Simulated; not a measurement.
# C₅H₆F₂: one molecule under many settings

How do the results and run time of C₅H₆F₂ respond when the settings are drawn wide?

Computed with an electronic-structure code, Gaussian basis. Level: the settings change from run to run.

## (1) The molecule

An earlier PBE0-D4 in a triple-zeta def2 set relaxation fixed the geometry.

SMILES `F[C@H]1C=CC[C@@H]1F`, 13 atoms, charge 0, spin multiplicity 1.

Atoms are counted from 1 here; the program's logs count them from 0.

Bond lengths: F1–C2 1.393 Å, C2–C3 1.491 Å, C2–C6 1.533 Å, C2–H8 1.094 Å, C3–C4 1.328 Å, C3–H9 1.082 Å, C4–C5 1.497 Å, C4–H10 1.084 Å, C5–C6 1.527 Å, C5–H11 1.093 Å, C5–H12 1.095 Å, C6–F7 1.386 Å, C6–H13 1.092 Å. Angles: F1–C2–C3 110.5°, F1–C2–C6 110.1°, F1–C2–H8 106.9°, C3–C2–C6 104.4°, C3–C2–H8 114.6°, C6–C2–H8 110.3°, C2–C3–C4 111.4°, C2–C3–H9 122.6°, C4–C3–H9 126.0°, C3–C4–C5 112.7°, C3–C4–H10 124.8°, C5–C4–H10 122.5°, C4–C5–C6 103.6°, C4–C5–H11 113.1°, C4–C5–H12 111.4°, C6–C5–H11 109.5°, C6–C5–H12 112.3°, H11–C5–H12 106.9° and more.

Coordinates:

```xyz
13

F    -0.3024    1.3336    1.8020
C     0.4163    0.9267    0.6800
C     0.9581   -0.4486    0.8776
C     0.3431   -1.3283    0.0955
C    -0.7042   -0.6986   -0.7699
C    -0.5197    0.7977   -0.5269
F     0.0941    1.3731   -1.6289
H     1.1743    1.6927    0.4931
H     1.7384   -0.6705    1.5940
H     0.5508   -2.3921    0.0787
H    -0.5697   -0.9155   -1.8330
H    -1.7072   -1.0437   -0.4986
H    -1.4513    1.3387   -0.3489
```

## (2) revPBE/pcseg-2

This run has D4 dispersion, relativity set to scalar, high accuracy.

File in.yaml:

```yaml
crystal:
  periodic: [false, false, false]
  atoms:
    - {symbol: F, position_ang: [-0.302414, 1.333641, 1.801954]}
    - {symbol: C, position_ang: [0.416264, 0.926697, 0.679974]}
    - {symbol: C, position_ang: [0.958077, -0.448566, 0.877611]}
    - {symbol: C, position_ang: [0.343102, -1.328269, 0.095466]}
    - {symbol: C, position_ang: [-0.704154, -0.698580, -0.769924]}
    - {symbol: C, position_ang: [-0.519724, 0.797701, -0.526915]}
    - {symbol: F, position_ang: [0.094136, 1.373110, -1.628906]}
    - {symbol: H, position_ang: [1.174275, 1.692661, 0.493054]}
    - {symbol: H, position_ang: [1.738405, -0.670543, 1.594000]}
    - {symbol: H, position_ang: [0.550771, -2.392087, 0.078741]}
    - {symbol: H, position_ang: [-0.569716, -0.915468, -1.832954]}
    - {symbol: H, position_ang: [-1.707157, -1.043746, -0.498589]}
    - {symbol: H, position_ang: [-1.451263, 1.338749, -0.348912]}
basis:
  gaussian: {orbitals: pcseg-2}
hamiltonian: {xc: {name: revPBE}, dispersion: d4, pseudopotentials: {relativity: scalar}}
accuracy: high
```

On the command line:

```bash
> dft run in.yaml --threads 4 --pin off --events-out ev --progress --plain --max-ram 11315MiB
```

What it wrote:

```text
Functional definition: revPBE
  name "revPBE"
  cite "Zhang & Yang, Phys. Rev. Lett. 80, 890 (1998) doi:10.1103/PhysRevLett.80.890"
  cite "Perdew, Burke & Ernzerhof, Phys. Rev. Lett. 77, 3865 (1996) doi:10.1103/PhysRevLett.77.3865"
  parameter kappa = 1.245
  parameter beta = 0.06672455060314922
  exchange = pbe_x(kappa = kappa, mu = beta*pi^2/3)
  correlation = pbe_c(beta = beta)
5451 factors; integrals over basis functions are off by at most 7.2e-9 eV
mean field evaluation 1: about -10710.4863 eV, gradient 7.3e1 eV
mean field evaluation 2: about -10688.6786 eV, gradient 1.2e2 eV
mean field evaluation 4: about -10723.0522 eV, gradient 1.2e1 eV
mean field evaluation 8: about -10723.2813 eV, gradient 2.3e-1 eV
mean field evaluation 16: about -10723.2726 eV, gradient 2.4e-4 eV
mean field -10723.27259265 eV, -394.0729992848 hartree, gradient 4.8e-8 eV, S^2 0.000000; 0 other end points of the search recorded, 0 dependent functions left out
reference -10723.27259860 eV, -394.0729995034 hartree; 27, 27 occupied and 267, 267 virtual orbitals, 5451 factors
Total energy: -10724.24998605 eV, -394.1089178295 hartree
Relativity: scalar
```

Run time: 18 s. Hardware: 4 threads of Arm Neoverse V2, shared host; peak memory 2.7 GiB.

## (3) HSE06/def2-SVPD

Edit in.yaml of step 2 so:

```diff
@@ -17,4 +17,3 @@
 basis:
-  gaussian: {orbitals: pcseg-2}
-hamiltonian: {xc: {name: revPBE}, dispersion: d4, pseudopotentials: {relativity: scalar}}
-accuracy: high
+  gaussian: {orbitals: def2-SVPD}
+hamiltonian: {xc: {name: HSE06}}
```

Same command.

What it wrote (excerpt; [...] marks lines left out):

```text
Functional definition: HSE06
  name "HSE06"
  cite "Heyd, Scuseria & Ernzerhof, J. Chem. Phys. 118, 8207 (2003) doi:10.1063/1.1564060"
  cite "Krukau, Vydrov, Izmaylov & Scuseria, J. Chem. Phys. 125, 224106 (2006) doi:10.1063/1.2404663"
  cite "Heyd & Scuseria, J. Chem. Phys. 120, 7274 (2004) doi:10.1063/1.1668634"
  cite "Ernzerhof & Perdew, J. Chem. Phys. 109, 3313 (1998) doi:10.1063/1.476928"
  cite "Perdew, Burke & Ernzerhof, Phys. Rev. Lett. 77, 3865 (1996) doi:10.1103/PhysRevLett.77.3865"
  parent pbe
[...]
  # The whole range is PBE's own exchange, as in plane waves. The composition of these papers is wPBEh.
[...]
1599 factors; their error is unknown
192 factors; integrals over basis functions are off by at most 3.2e-7 eV
[...]
mean field -10696.66031184 eV, -393.0950160032 hartree, gradient 5.3e-5 eV, S^2 0.000000; 0 other end points of the search recorded, 0 dependent functions left out
reference -10696.66036008 eV, -393.0950177761 hartree; 27, 27 occupied and 167, 167 virtual orbitals, 1599 factors
Total energy: -10696.66036008 eV, -393.0950177761 hartree
```

It took 2 s on 4 threads of Arm Neoverse V2, shared host.

## (4) revPBE/cc-pVTZ-DK

Set apart from the defaults: charge +1, multiplicity 2, restricted open-shell orbitals, a point charge of -1.00 e beside it, D3(BJ) with three-body dispersion.

Edit in.yaml of step 3 so:

```diff
@@ -17,3 +17,5 @@
 basis:
-  gaussian: {orbitals: def2-SVPD}
-hamiltonian: {xc: {name: HSE06}}
+  gaussian: {orbitals: cc-pVTZ-DK, point_charges: [{charge: -1.00, position_ang: [5.417, -0.292, 0.413]}]}
+total_charge: 1
+magnetization: {spin_polarized: false, initial_magnetization: 1}
+hamiltonian: {xc: {name: revPBE}, dispersion: d3bjatm}
```

Launched as before.

What it wrote (excerpt; [...] marks lines left out):

```text
Functional definition: revPBE
  name "revPBE"
  cite "Zhang & Yang, Phys. Rev. Lett. 80, 890 (1998) doi:10.1103/PhysRevLett.80.890"
  cite "Perdew, Burke & Ernzerhof, Phys. Rev. Lett. 77, 3865 (1996) doi:10.1103/PhysRevLett.77.3865"
[...]
1477 factors; their error is unknown
[...]
mean field -10716.24481108 eV, -393.8147330756 hartree, gradient 5.7e-5 eV, S^2 0.750000; 7 other end points of the search recorded, 0 dependent functions left out
reference -10716.24485489 eV, -393.8147346857 hartree; 27, 26 occupied and 267, 268 virtual orbitals, 1477 factors
Total energy: -10716.99108544 eV, -393.8421581525 hartree
Relativity: scalar
```

It took 11 s on 4 threads of Arm Neoverse V2, shared host; peak memory 0.7 GiB.

## (5) wPBEh/def2-SVPD

This run has coordinates scaled by 1.05, high accuracy.

File in.yaml:

```yaml
crystal:
  periodic: [false, false, false]
  atoms:
    - {symbol: F, position_ang: [-0.317535, 1.400323, 1.892052]}
    - {symbol: C, position_ang: [0.437077, 0.973032, 0.713973]}
    - {symbol: C, position_ang: [1.005980, -0.470995, 0.921492]}
    - {symbol: C, position_ang: [0.360257, -1.394683, 0.100239]}
    - {symbol: C, position_ang: [-0.739362, -0.733508, -0.808420]}
    - {symbol: C, position_ang: [-0.545710, 0.837586, -0.553261]}
    - {symbol: F, position_ang: [0.098842, 1.441765, -1.710351]}
    - {symbol: H, position_ang: [1.232988, 1.777295, 0.517707]}
    - {symbol: H, position_ang: [1.825325, -0.704070, 1.673700]}
    - {symbol: H, position_ang: [0.578310, -2.511691, 0.082678]}
    - {symbol: H, position_ang: [-0.598202, -0.961241, -1.924601]}
    - {symbol: H, position_ang: [-1.792515, -1.095933, -0.523519]}
    - {symbol: H, position_ang: [-1.523826, 1.405686, -0.366358]}
basis:
  gaussian: {orbitals: def2-SVPD}
hamiltonian: {xc: {name: wPBEh}}
accuracy: high
```

Same command.

What it wrote (excerpt; [...] marks lines left out):

```text
Functional definition: wPBEh
  name "wPBEh"
  cite "Heyd, Scuseria & Ernzerhof, J. Chem. Phys. 118, 8207 (2003) doi:10.1063/1.1564060"
  cite "Krukau, Vydrov, Izmaylov & Scuseria, J. Chem. Phys. 125, 224106 (2006) doi:10.1063/1.2404663"
  cite "Heyd & Scuseria, J. Chem. Phys. 120, 7274 (2004) doi:10.1063/1.1668634"
  cite "Ernzerhof & Perdew, J. Chem. Phys. 109, 3313 (1998) doi:10.1063/1.476928"
  cite "Perdew, Burke & Ernzerhof, Phys. Rev. Lett. 77, 3865 (1996) doi:10.1103/PhysRevLett.77.3865"
  parent pbe
[...]
3959 factors; integrals over basis functions are off by at most 3.5e-9 eV
164 factors; integrals over basis functions are off by at most 1.1e-9 eV
[...]
mean field -10697.32533684 eV, -393.1194552215 hartree, gradient 7.1e-8 eV, S^2 0.000000; 0 other end points of the search recorded, 0 dependent functions left out
reference -10697.32534143 eV, -393.1194553902 hartree; 27, 27 occupied and 167, 167 virtual orbitals, 3959 factors
Total energy: -10697.32534143 eV, -393.1194553902 hartree
```

Run time: 9.5 s. Hardware: 4 threads of Arm Neoverse V2, shared host; peak memory 1.3 GiB.

## (6) revPBE/def2-mTZVPP

This run has atoms shaken by 0.15 Å, relativity set to scalar, high accuracy.

File in.yaml:

```yaml
crystal:
  periodic: [false, false, false]
  atoms:
    - {symbol: F, position_ang: [-0.047374, 1.295685, 1.835814]}
    - {symbol: C, position_ang: [0.348786, 0.872717, 0.702934]}
    - {symbol: C, position_ang: [0.978870, -0.502401, 0.776240]}
    - {symbol: C, position_ang: [0.432494, -1.221095, -0.078300]}
    - {symbol: C, position_ang: [-0.711046, -0.261623, -0.764430]}
    - {symbol: C, position_ang: [-0.638182, 0.666080, -0.688388]}
    - {symbol: F, position_ang: [0.111380, 1.330394, -1.369867]}
    - {symbol: H, position_ang: [1.077950, 1.480832, 0.668199]}
    - {symbol: H, position_ang: [1.630752, -0.766253, 1.521440]}
    - {symbol: H, position_ang: [0.452029, -2.400879, 0.022442]}
    - {symbol: H, position_ang: [-0.268951, -0.827470, -1.801897]}
    - {symbol: H, position_ang: [-1.521282, -1.270298, -0.557386]}
    - {symbol: H, position_ang: [-1.664885, 1.282826, -0.489021]}
basis:
  gaussian: {orbitals: def2-mTZVPP}
hamiltonian: {xc: {name: revPBE}, pseudopotentials: {relativity: scalar}}
accuracy: high
output: {forces: true}
```

Same command.

What it wrote (excerpt; [...] marks lines left out):

```text
Functional definition: revPBE
  name "revPBE"
  cite "Zhang & Yang, Phys. Rev. Lett. 80, 890 (1998) doi:10.1103/PhysRevLett.80.890"
  cite "Perdew, Burke & Ernzerhof, Phys. Rev. Lett. 77, 3865 (1996) doi:10.1103/PhysRevLett.77.3865"
[...]
3798 factors; integrals over basis functions are off by at most 7.2e-9 eV
[...]
mean field -10701.91260549 eV, -393.2880342348 hartree, gradient 3.8e-8 eV, S^2 0.000000; 0 other end points of the search recorded, 0 dependent functions left out
[...]
reference -10701.91260965 eV, -393.2880343879 hartree; 27, 27 occupied and 146, 146 virtual orbitals, 3798 factors
Total energy: -10701.91260965 eV, -393.2880343879 hartree
Relativity: scalar
Atom 0 at    -0.047374     1.295685     1.835814 Å, force    -4.174935     1.313626     6.587168 eV/Å
Atom 1 at     0.348786     0.872717     0.702934 Å, force    -0.753006    -4.745109    -0.494888 eV/Å
[...]
Atom 3 at     0.432494    -1.221095    -0.078300 Å, force    -2.640367    -5.889557    -2.313667 eV/Å
Atom 4 at    -0.711046    -0.261623    -0.764430 Å, force    -7.253801   -94.984426   -10.342996 eV/Å
Atom 5 at    -0.638182     0.666080    -0.688388 Å, force    -0.478101    80.684002    15.619416 eV/Å
Atom 6 at     0.111380     1.330394    -1.369867 Å, force     6.993359     7.662003    -9.010545 eV/Å
Atom 7 at     1.077950     1.480832     0.668199 Å, force     5.888777     5.393319    -3.175820 eV/Å
Atom 8 at     1.630752    -0.766253     1.521440 Å, force     1.791528    -0.540046     1.922463 eV/Å
Atom 9 at     0.452029    -2.400879     0.022442 Å, force    -0.022017     2.093703    -1.236669 eV/Å
Atom 10 at    -0.268951    -0.827470    -1.801897 Å, force    -1.675967     1.544008     0.861885 eV/Å
Atom 11 at    -1.521282    -1.270298    -0.557386 Å, force     0.740734     3.620379    -0.611738 eV/Å
Atom 12 at    -1.664885     1.282826    -0.489021 Å, force     1.290382    -0.391660    -0.103322 eV/Å
Dipole moment:    -0.061069    -0.295274    -0.041605 e Å
```

Wall time 8 s (4 threads of Arm Neoverse V2, shared host); peak memory 0.86 GiB.

Largest force 95.821 eV/Å, dipole 1.46 D.

[end of part 1 of 2]
